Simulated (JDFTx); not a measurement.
# MnSe under changes of volume

One of the cells (20.443 Å³/atom); the others are scaled copies at fixed shape and fractional positions:

```
Se Mn
1.0
     0.00000    2.73429    2.73429
     2.73429    0.00000    2.73429
     2.73429    2.73429    0.00000
Se Mn
1 1
Direct
  0.50000 0.50000 0.50000
  0.00000 0.00000 0.00000
```

The cell is a database's computed one.

```yaml
Program: JDFTx 1.7.0 (patched build)
Functional: PBEsol
Potentials_or_basis: PseudoDojo-SR-PBEsol-0.4.1-standard with smoothed tails
Cutoff: 1306 eV
Density_cutoff: 10449 eV
k_mesh: 8 × 8 × 8
Occupations: fermi-dirac, width 0.05 eV
Spin: collinear spin, ferromagnetic start
Starting_moments: "[0.0, 4.0] μB"
```

```csv
volume (Å³/atom),energy over the lowest point (meV/atom),pressure (GPa),moment (μB per cell)
19.216,0.00,-2.4,4.66
19.625,7.74,-3.8,4.67
20.034,19.08,-5.0,4.69
20.443,33.17,-5.9,4.72
20.851,?,?,?
21.260,66.87,-7.2,4.81
21.669,85.84,-7.7,4.85
```

**Question.** What does the run at 20.851 Å³/atom give?

**Answer.** Energy over the lowest point 49.23 meV/atom; pressure -6.6 GPa; moment 4.76 μB per cell.

Worked out: A Birch-Murnaghan fit of order 3 (a polynomial in V^(-2/3)) to the other rows has its minimum at 18.73 Å³/atom, just outside them, with B0 = V·E''(V) = 99 GPa (rough, since the energies scatter). It gives 49.21 meV/atom at 20.851 Å³/atom, against the run's 49.23, and -dE/dV = -6.7 GPa, against -6.6. A parabola through the other rows of the moment, of slope 0.0992 μB per Å³/atom there, gives 4.76 μB, against the run's 4.76.

Energies are extrapolated to zero smearing.

Caveats: a cell with one magnetic atom can't hold antiferromagnetic order, which such compounds often take.

Timing: 7 timed runs behind this (PBEsol equation of state; inputs of 2 atoms) needed 7.2 to 7.9 min of wall time each (median 7.5 min), on one thread of Intel Xeon Platinum 8175M (Skylake/Cascade Lake). Launch command: `jdftx -c 1 -i MnSe.in -o MnSe.out`. The hosts were shared with other jobs, which can slow a run.
